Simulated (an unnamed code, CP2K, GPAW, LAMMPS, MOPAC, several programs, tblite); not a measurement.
# CdTe from cheap methods to r2SCAN, part 3 of 3

Aim: run CdTe through methods of unlike cost and see what each gets, and at what price.

Several programs; a static lattice, no spin polarisation. Earlier steps stand in the parts before.

## Step 8: PBE/SZV (small basis, CP2K 2026.2)

Contents of run.inp:

```
&GLOBAL
 PROJECT run
 RUN_TYPE ENERGY_FORCE
 PRINT_LEVEL LOW
&END GLOBAL
&FORCE_EVAL
 METHOD QS
 STRESS_TENSOR ANALYTICAL
 &DFT
  BASIS_SET_FILE_NAME BASIS_MOLOPT
  POTENTIAL_FILE_NAME GTH_POTENTIALS
  &QS
   EXTRAPOLATION USE_GUESS
  &END QS
  &MGRID
   CUTOFF 350
   REL_CUTOFF 50
  &END MGRID
  &XC
   &XC_FUNCTIONAL PBE
   &END XC_FUNCTIONAL
  &END XC
  &KPOINTS
   SCHEME MONKHORST-PACK 5 5 3
   SYMMETRY F
   FULL_GRID F
  &END KPOINTS
  &SCF
   ADDED_MOS 10
   EPS_SCF 1e-6
   MAX_SCF 80
   &DIAGONALIZATION
   &END DIAGONALIZATION
   &MIXING
    METHOD BROYDEN_MIXING
    ALPHA 0.3
   &END MIXING
   &SMEAR
    METHOD FERMI_DIRAC
    ELECTRONIC_TEMPERATURE [K] 232
   &END SMEAR
   &PRINT
    &ITERATION_INFO
    &END ITERATION_INFO
   &END PRINT
  &END SCF
  &PRINT
   &BAND_STRUCTURE
    FILE_NAME bands.bs
    ADDED_MOS 6
    &KPOINT_SET
     UNITS B_VECTOR
     SPECIAL_POINT 0.00000000 0.00000000 0.00000000
     NPOINTS 0
    &END KPOINT_SET
    &KPOINT_SET
     UNITS B_VECTOR
     SPECIAL_POINT 0.50000000 -0.50000000 0.00000000
     NPOINTS 0
    &END KPOINT_SET
    &KPOINT_SET
     UNITS B_VECTOR
     SPECIAL_POINT 0.66661339 -0.33338661 0.00000000
     NPOINTS 0
    &END KPOINT_SET
    &KPOINT_SET
     UNITS B_VECTOR
     SPECIAL_POINT 0.33338661 0.33338661 0.00000000
     NPOINTS 0
    &END KPOINT_SET
    &KPOINT_SET
     UNITS B_VECTOR
     SPECIAL_POINT 0.00000000 0.00000000 -0.50000000
     NPOINTS 0
    &END KPOINT_SET
    &KPOINT_SET
     UNITS B_VECTOR
     SPECIAL_POINT 0.33338661 0.33338661 -0.50000000
     NPOINTS 0
    &END KPOINT_SET
    &KPOINT_SET
     UNITS B_VECTOR
     SPECIAL_POINT 0.66661339 -0.33338661 -0.50000000
     NPOINTS 0
    &END KPOINT_SET
    &KPOINT_SET
     UNITS B_VECTOR
     SPECIAL_POINT 0.50000000 -0.50000000 -0.50000000
     NPOINTS 0
    &END KPOINT_SET
    &KPOINT_SET
     UNITS B_VECTOR
     SPECIAL_POINT 0.50000000 0.00000000 0.00000000
     NPOINTS 0
    &END KPOINT_SET
    &KPOINT_SET
     UNITS B_VECTOR
     SPECIAL_POINT 0.25000000 0.00000000 0.00000000
     NPOINTS 0
    &END KPOINT_SET
    &KPOINT_SET
     UNITS B_VECTOR
     SPECIAL_POINT 0.00000000 0.25000000 0.00000000
     NPOINTS 0
    &END KPOINT_SET
    &KPOINT_SET
     UNITS B_VECTOR
     SPECIAL_POINT 0.00000000 0.00000000 0.25000000
     NPOINTS 0
    &END KPOINT_SET
    &KPOINT_SET
     UNITS B_VECTOR
     SPECIAL_POINT 0.25000000 0.25000000 0.00000000
     NPOINTS 0
    &END KPOINT_SET
    &KPOINT_SET
     UNITS B_VECTOR
     SPECIAL_POINT 0.25000000 0.00000000 0.25000000
     NPOINTS 0
    &END KPOINT_SET
    &KPOINT_SET
     UNITS B_VECTOR
     SPECIAL_POINT 0.00000000 0.25000000 0.25000000
     NPOINTS 0
    &END KPOINT_SET
    &KPOINT_SET
     UNITS B_VECTOR
     SPECIAL_POINT 0.25000000 0.25000000 0.25000000
     NPOINTS 0
    &END KPOINT_SET
   &END BAND_STRUCTURE
  &END PRINT
 &END DFT
 &SUBSYS
  &CELL
   A 4.63365769 0.00000000 0.00000000
   B -2.31571814 4.01350633 0.00000000
   C 0.00000000 -0.00000000 7.59621264
  &END CELL
  &COORD
   SCALED
   Cd 0.83344222 0.16655778 1.00026585
   Cd 0.16655778 0.83344222 0.50026585
   Te 0.16678502 0.83321498 0.87473415
   Te 0.83321498 0.16678502 0.37473415
  &END COORD
  &KIND Cd
   BASIS_SET SZV-MOLOPT-SR-GTH
   POTENTIAL GTH-PBE
  &END KIND
  &KIND Te
   BASIS_SET SZV-MOLOPT-SR-GTH
   POTENTIAL GTH-PBE
  &END KIND
 &END SUBSYS
 &PRINT
  &STRESS_TENSOR
  &END STRESS_TENSOR
  &FORCES
  &END FORCES
 &END PRINT
&END FORCE_EVAL
```

Launch:

```console
cp2k.psmp -i run.inp
```

Log (excerpt; [...] marks lines left out):

```text
[...]
 CP2K| version string:                                       CP2K version 2026.2
[...]
                             - Atoms:                                          4
[...]
                             - Spherical basis functions:                     26
[...]
 Number of electrons:                                                         36
[...]
  *** SCF run converged in    10 steps ***
[...]
  Overlap energy of the core charge distribution:               0.00000000160764
  Self energy of the core charge distribution:               -183.03826489169896
  Core Hamiltonian energy:                                     55.75822099042703
  Hartree energy:                                              35.72293058973983
  Exchange-correlation energy:                                -16.93672054303487
  Electronic entropic energy:                                  -0.00000000000002
  Fermi energy:                                                 0.12974403422878
  Total energy:                                              -108.49383385295934
  Total energy (extrapolated to T->0):                       -108.49383385295933
[...]
 ENERGY| Total FORCE_EVAL ( QS ) energy [hartree]           -108.493828641504436
[...]
```

Gap 1.03 eV; pressure 3.1 GPa.

Further single points at scaled volumes (the reference cell, shape and fractional coordinates held; logs not shown):

```
volume (Å³/atom)  energy (meV/atom, from the lowest)
           31.08                               203.7
           33.20                                86.0
           35.32                                23.1
           37.44                                 0.0
           39.56                                 5.7
```

A third-order Birch-Murnaghan fit gives V₀ = 37.99 Å³ an atom and B₀ = 36 GPa, with shape and fractional coordinates held.

## Step 9: coarse PBE (low cutoff and mesh, the unnamed code)

Contents of input.yaml:

```yaml
crystal:
  lattice:
    - [2.3173841319, -4.012544628, 0.0]
    - [2.3173841319, 4.012544628, 0.0]
    - [0.0, 0.0, 7.5962126379]
  atoms:
    - { symbol: Cd, position: [0.8334422212, 0.1665577788, 1.0002658454] }
    - { symbol: Cd, position: [0.1665577788, 0.8334422212, 0.5002658454] }
    - { symbol: Te, position: [0.1667850236, 0.8332149764, 0.8747341546] }
    - { symbol: Te, position: [0.8332149764, 0.1667850236, 0.3747341546] }
kpoints:
  mp_grid: { grid: [3, 3, 2] }
  band_path:
    path:
      - [0.0, 0.0, 0.0]
      - [0.5, -0.5, 0.0]
      - [0.6666133907, -0.3333866093, 0.0]
      - [0.3333866093, 0.3333866093, 0.0]
      - [0.0, 0.0, -0.5]
      - [0.3333866093, 0.3333866093, -0.5]
      - [0.6666133907, -0.3333866093, -0.5]
      - [0.5, -0.5, -0.5]
      - [0.5, 0.0, 0.0]
    npoints: 1
hamiltonian:
  xc: pbe
scf:
  occupations: { method: fermi_dirac, width: 0.02 }
  n_extra_bands: 5
output:
  forces: true
  stress: true
  eigenvalues: true
basis:
  ecutwfc: 260
```

Launch:

```console
dft run input.yaml --threads 2 --pin off --max-ram 2764MiB --backend cpu --events-out ev --progress --plain --runs-dir out
```

Log (excerpt; [...] marks lines left out):

```text
Warning: basis.ecutwfc = 260 eV is below the records' recommended 420 eV, and the density's cutoff is lower with it unless basis.ecutrho_ratio is high enough to keep the records' density cutoff: compare with a run at a higher cutoff
Warning: RAYON_NUM_THREADS=2 ignored (pool sized by the plan → 2); use --threads N
scf.n_extra_bands = 5 over 36 filled bands (N_el = 72.0): the run solves 41 bands
[...]
Pseudopotentials: kind: paw
Pseudopotential: Cd, paw, valence charge 20, recommended cutoff 420 eV (normal), Cd.paw
[...]
Free energy (F): -30467.316347 eV
[...]
E sigma→0 (E₀):  -30467.316347 eV
Fermi energy:    7.339965 eV
[...]
--- Forces (eV/Å), atoms counted from 1 ---
  atom   1  Cd     0.00000000     0.00100205     0.05781672
  atom   2  Cd     0.00000000    -0.00100205     0.05781672
  atom   3  Te     0.00000000    -0.00078881    -0.05782760
  atom   4  Te     0.00000000     0.00078881    -0.05782760
[...]
--- Stress (GPa, compression-positive) ---
        2.259602       0.000000      -0.000000
        0.000000       2.268253       0.000000
       -0.000000       0.000000       1.386332
  P = ⅓ Tr σ = 1.9714 GPa (19.714 kbar)
--- Band table (eV; the first three rows and the last of 8) ---
[...]
```

Run time: 2 s. Hardware: 2 threads of Arm Neoverse V1, shared host; peak memory 0.31 GiB.

Gap 0.66 eV; pressure 2.0 GPa.

Further single points at scaled volumes (the reference cell, shape and fractional coordinates held; logs not shown):

```csv
volume (Å³/atom),"energy (meV/atom, from the lowest)"
32.49,93.4
33.90,65.9
35.32,36.1
36.73,9.5
38.14,0.0
39.56,38.2
```

No fit is made from these points.

## Step 10: r2SCAN (plane waves, the unnamed code)

Changes to input.yaml since step 9:

```diff
@@ -11,3 +11,3 @@
 kpoints:
-  mp_grid: { grid: [3, 3, 2] }
+  mp_grid: { grid: [6, 6, 4] }
   band_path:
@@ -25,5 +25,5 @@
 hamiltonian:
-  xc: pbe
+  xc: r2scan
 scf:
-  occupations: { method: fermi_dirac, width: 0.02 }
+  occupations: { method: fixed }
   n_extra_bands: 5
@@ -33,3 +33 @@
   eigenvalues: true
-basis:
-  ecutwfc: 260
```

Launch:

```console
dft run input.yaml --threads 2 --pin off --max-ram 2764MiB --backend cpu --events-out ev --progress --plain --runs-dir out
```

Log (excerpt; [...] marks lines left out):

```text
Warning: RAYON_NUM_THREADS=2 ignored (pool sized by the plan → 2); use --threads N
scf.n_extra_bands = 5 over 36 filled bands (N_el = 72.0): the run solves 41 bands
[...]
Pseudopotentials: kind: paw
Pseudopotential: Cd, paw, valence charge 20, recommended cutoff 500 eV (meta_gga), Cd.paw
Pseudopotential: Te, paw, valence charge 16, recommended cutoff 500 eV (meta_gga), Te.paw
Functional definition: r2SCAN
[...]
Crystal: 4 atoms, lattice volume = 141.268 Å³
[...]
--- Forces (eV/Å), atoms counted from 1 ---
  atom   1  Cd     0.00000000     0.00093968     0.00032069
  atom   2  Cd     0.00000000    -0.00093968     0.00032069
  atom   3  Te     0.00000000    -0.00058508    -0.00032693
  atom   4  Te     0.00000000     0.00058508    -0.00032693
[...]
--- Stress (GPa, compression-positive) ---
       -0.039006       0.000000      -0.000000
        0.000000      -0.028260      -0.000000
       -0.000000      -0.000000      -0.035708
  P = ⅓ Tr σ = -0.0343 GPa (-0.343 kbar)
--- Band table (eV; the first three rows and the last of 39) ---
[...]
```

Wall time 23 s (2 threads of Arm Neoverse V1, shared host); peak memory 0.74 GiB.

Gap 1.21 eV; pressure 0.0 GPa.

An earlier relaxation at this level, not shown, gives 35.32 Å³ an atom.

Further single points at scaled volumes (its own cell, shape and fractional coordinates held; logs not shown):

| volume (Å³/atom) | energy (meV/atom, from the lowest) |
| --- | --- |
| 33.20 | 17.3 |
| 34.26 | 4.0 |
| 35.32 | 0.0 |
| 36.38 | 4.0 |
| 37.44 | 14.7 |

A third-order Birch-Murnaghan fit gives V₀ = 35.29 Å³ an atom and B₀ = 40 GPa, with shape and fractional coordinates held.

## Step 11: Cost against accuracy

Run the same way but not shown above: CdTe.bop.table, PM6, PM7, GFN1-xTB (tblite), PBE/single-zeta, GLLB-SC, PBE.

Gap and time are those of the single point on the reference cell; the volume comes from each method's relaxation, or else from its energy curve; the modulus is at fixed shape. Times are rough (shared host). GLLB-SC's gap includes its derivative discontinuity.

```csv
method,kind,gap (eV),volume (Å³/atom),B₀ (GPa),atoms computed,CPU time
CdTe.bop.table,force field,–,39.81,37,4,–
CdTeSe.bop.table,force field,–,34.09,37,4,–
CdTeZnSeHgS0.sw,force field,–,33.98,43,4,–
PM6,semi-empirical,–,–,–,32,–
PM7,semi-empirical,5.74,32.38,146,32,–
GFN1-xTB (tblite),tight binding,0.00,37.85,44,32,–
GFN2-xTB (tblite),tight binding,1.93,–,–,32,–
PBE/DZVP,small basis,0.75,36.86,35,4,–
PBE/single-zeta,small basis,0.77,–,–,4,–
PBE/SZV,small basis,1.03,37.99,36,4,–
coarse PBE,low cutoff and mesh,0.66,–,–,4,3.8 s
GLLB-SC,model potential,1.38,–,–,4,–
PBE,plane waves,0.70,36.28,35,4,25 s
r2SCAN,plane waves,1.21,35.32,40,4,47 s
```

## Step 12: Results

What follows sums up all 3 parts.

| quantity | value |
| --- | --- |
| r2SCAN | gap 1.21 eV, 35.32 Å³/atom, B₀ 40 GPa |
| gap: nearest and farthest of the other methods | PBE/SZV, GLLB-SC (about 0.17 eV off); PM7 (+4.53 eV) |
| volume: nearest and farthest of the other methods | CdTeSe.bop.table (-3.5 %), CdTe.bop.table (+12.7 %) |
| bulk modulus: nearest and farthest of the other methods | CdTe.bop.table, CdTeSe.bop.table, CdTeZnSeHgS0.sw (about 7 % off); PM7 (+264 %) |

For the gap (full PBE left aside), PBE/SZV, GLLB-SC tie for nearest to r2SCAN; PM7 is farthest. For the volume, of the 7 methods compared (full PBE left aside), CdTeSe.bop.table comes nearest to r2SCAN and CdTe.bop.table is farthest. For the bulk modulus (full PBE left aside), CdTe.bop.table, CdTeSe.bop.table, CdTeZnSeHgS0.sw tie for nearest to r2SCAN; PM7 is farthest. Classical potentials are fitted to lattice constants of common crystals, so a close volume there is built in, not predicted. A minimal basis or a coarse cutoff and mesh shifts results by its own error, so closeness to r2SCAN can be chance. Cluster runs see only the k-points that fold onto the zone centre, so their gaps can miss the band edges. GLLB-SC is compared with its derivative discontinuity added. PM6 ended in an unphysical state and is left out of the comparison. No volume is given for GFN2-xTB (tblite), PBE/single-zeta, coarse PBE, which can hide a larger miss. GFN1-xTB (tblite) disagrees with r2SCAN even on whether there is a gap. r2SCAN is a yardstick, not the truth: it usually gives gaps below the measured ones. Spin-orbit coupling is left out throughout.
